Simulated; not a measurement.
# Ionisation of S: one atom, several choices of relativity

How much does the choice of relativity matter for taking an electron from S? Both S ([Ne] 3s2 3p4) and S⁺ ([Ne] 3s2 3p3) are run for each choice.

The numbers are computed with a radial shooting solver on a logarithmic mesh, Libxc functionals (Kohn-Sham, LDA (Slater exchange, Perdew-Wang correlation), spin-unpolarised, spherical densities), except any that are marked as measured or tabulated.

### 1 What is computed

```
element       : sulfur (Z = 16)
charge        : 0
electrons     : 16
configuration : [Ne] 3s2 3p4
ion           : S⁺, [Ne] 3s2 3p3
choices       : non-relativistic; scalar-relativistic; Dirac, 2j+1 shares; Dirac, low j first; scalar-relativistic, finite nucleus; Dirac, 2j+1 shares, finite nucleus; Dirac, c × 2; Dirac, c × 5; Dirac, c × 10
```

### 2 non-relativistic: S

The run's settings:

```text
Z 16
configuration [Ne] 3s2 3p4 4s0 3d0
relativity non-relativistic
functional lda,pw
spin unpolarised
nucleus point
```

### 3 non-relativistic: S⁺

The run's settings:

```text
Z 16
configuration [Ne] 3s2 3p3
relativity non-relativistic
functional lda,pw
spin unpolarised
nucleus point
```

### 4 scalar-relativistic: S

The run's settings:

```text
Z 16
configuration [Ne] 3s2 3p4 4s0 3d0
relativity scalar-relativistic
functional lda,pw
spin unpolarised
nucleus point
c 137.035999084
```

### 5 scalar-relativistic: S⁺

The run's settings:

```text
Z 16
configuration [Ne] 3s2 3p3
relativity scalar-relativistic
functional lda,pw
spin unpolarised
nucleus point
c 137.035999084
```

### 6 Dirac, 2j+1 shares: S

The run's settings:

```text
Z 16
configuration [Ne] 3s2 3p4 4s0 3d0
relativity Dirac
functional lda,pw
spin unpolarised
j_filling average
nucleus point
c 137.035999084
```

### 7 Dirac, 2j+1 shares: S⁺

Settings, as their differences from step 6:

```diff
@@ -1,3 +1,3 @@
 Z 16
-configuration [Ne] 3s2 3p4 4s0 3d0
+configuration [Ne] 3s2 3p3
 relativity Dirac
```

### 8 Dirac, low j first: S

The run's settings:

```text
Z 16
configuration [Ne] 3s2 3p4 4s0 3d0
relativity Dirac
functional lda,pw
spin unpolarised
j_filling energy
nucleus point
c 137.035999084
```

### 9 Dirac, low j first: S⁺

Settings, as their differences from step 8:

```diff
@@ -1,3 +1,3 @@
 Z 16
-configuration [Ne] 3s2 3p4 4s0 3d0
+configuration [Ne] 3s2 3p3
 relativity Dirac
```

### 10 scalar-relativistic, finite nucleus: S

The run's settings:

```text
Z 16
configuration [Ne] 3s2 3p4 4s0 3d0
relativity scalar-relativistic
functional lda,pw
spin unpolarised
nucleus finite rms 3.2611 fm
c 137.035999084
```

### 11 scalar-relativistic, finite nucleus: S⁺

The run's settings:

```text
Z 16
configuration [Ne] 3s2 3p3
relativity scalar-relativistic
functional lda,pw
spin unpolarised
nucleus finite rms 3.2611 fm
c 137.035999084
```

### 12 Dirac, 2j+1 shares, finite nucleus: S

The run's settings:

```text
Z 16
configuration [Ne] 3s2 3p4 4s0 3d0
relativity Dirac
functional lda,pw
spin unpolarised
j_filling average
nucleus finite rms 3.2611 fm
c 137.035999084
```

### 13 Dirac, 2j+1 shares, finite nucleus: S⁺

Settings, as their differences from step 12:

```diff
@@ -1,3 +1,3 @@
 Z 16
-configuration [Ne] 3s2 3p4 4s0 3d0
+configuration [Ne] 3s2 3p3
 relativity Dirac
```

### 14 Dirac, c × 2: S

The run's settings:

```text
Z 16
configuration [Ne] 3s2 3p4 4s0 3d0
relativity Dirac
functional lda,pw
spin unpolarised
j_filling average
nucleus point
c 274.072
```

### 15 Dirac, c × 2: S⁺

The run's settings:

```text
Z 16
configuration [Ne] 3s2 3p3
relativity Dirac
functional lda,pw
spin unpolarised
j_filling average
nucleus point
c 274.072
```

### 16 Dirac, c × 5: S

The run's settings:

```text
Z 16
configuration [Ne] 3s2 3p4 4s0 3d0
relativity Dirac
functional lda,pw
spin unpolarised
j_filling average
nucleus point
c 685.18
```

### 17 Dirac, c × 5: S⁺

The run's settings:

```text
Z 16
configuration [Ne] 3s2 3p3
relativity Dirac
functional lda,pw
spin unpolarised
j_filling average
nucleus point
c 685.18
```

### 18 Dirac, c × 10: S

The run's settings:

```text
Z 16
configuration [Ne] 3s2 3p4 4s0 3d0
relativity Dirac
functional lda,pw
spin unpolarised
j_filling average
nucleus point
c 1370.35999
```

### 19 Dirac, c × 10: S⁺

The run's settings:

```text
Z 16
configuration [Ne] 3s2 3p3
relativity Dirac
functional lda,pw
spin unpolarised
j_filling average
nucleus point
c 1370.35999
```

Before running it: what results should come out? Wanted: for each run, relativity; E(S); Δ-SCF; −ε(HOMO); <r> HOMO; error.

The runs gave:

```csv
relativity,E(S) (hartree),Δ-SCF (eV),−ε(HOMO) (eV),<r> HOMO (bohr),error (eV)
non-relativistic,-396.71065,11.872,7.119,2.072,+1.51
scalar-relativistic,-397.83205,11.858,7.107,2.072,+1.50
"Dirac, 2j+1 shares",-397.83301,11.858,7.078,2.076,+1.50
"Dirac, low j first",-397.83512,11.814,7.068,2.076,+1.45
"scalar-relativistic, finite nucleus",-397.83167,11.858,7.107,2.072,+1.50
"Dirac, 2j+1 shares, finite nucleus",-397.83263,11.858,7.078,2.076,+1.50
"Dirac, c × 2",-396.98984,11.868,7.109,2.073,+1.51
"Dirac, c × 5",-396.75526,11.871,7.118,2.072,+1.51
"Dirac, c × 10",-396.72180,11.871,7.119,2.072,+1.51
```

**Reading.** The NIST Atomic Spectra Database lists 10.360 eV (measured). The smallest miss is that of Dirac, low j first (+1.45 eV), the largest that of non-relativistic (+1.51 eV). Runs with a scaled speed of light are not ranked. The ionisation energies span 0.06 eV, the total energies of S 30.6 eV (scaled speeds of light included): most of the change in the total cancels in the difference. From the non-relativistic level to Dirac, 2j+1 shares, finite nucleus the 1s level goes from -2388.9 to -2397.0 eV and the ionisation energy moves by -0.01 eV. Levels marked c × scale the speed of light and are no model of nature. Spin polarisation and multiplet splitting of open shells are left out at every level.

**Sources of the measured values.**

From NIST Atomic Spectra Database: ionisation energy of S 10.36 eV.

Timing: 18 timed runs behind this needed 0.05 to 0.07 s of wall time each (median 0.06 s), on one thread (processor not recorded).
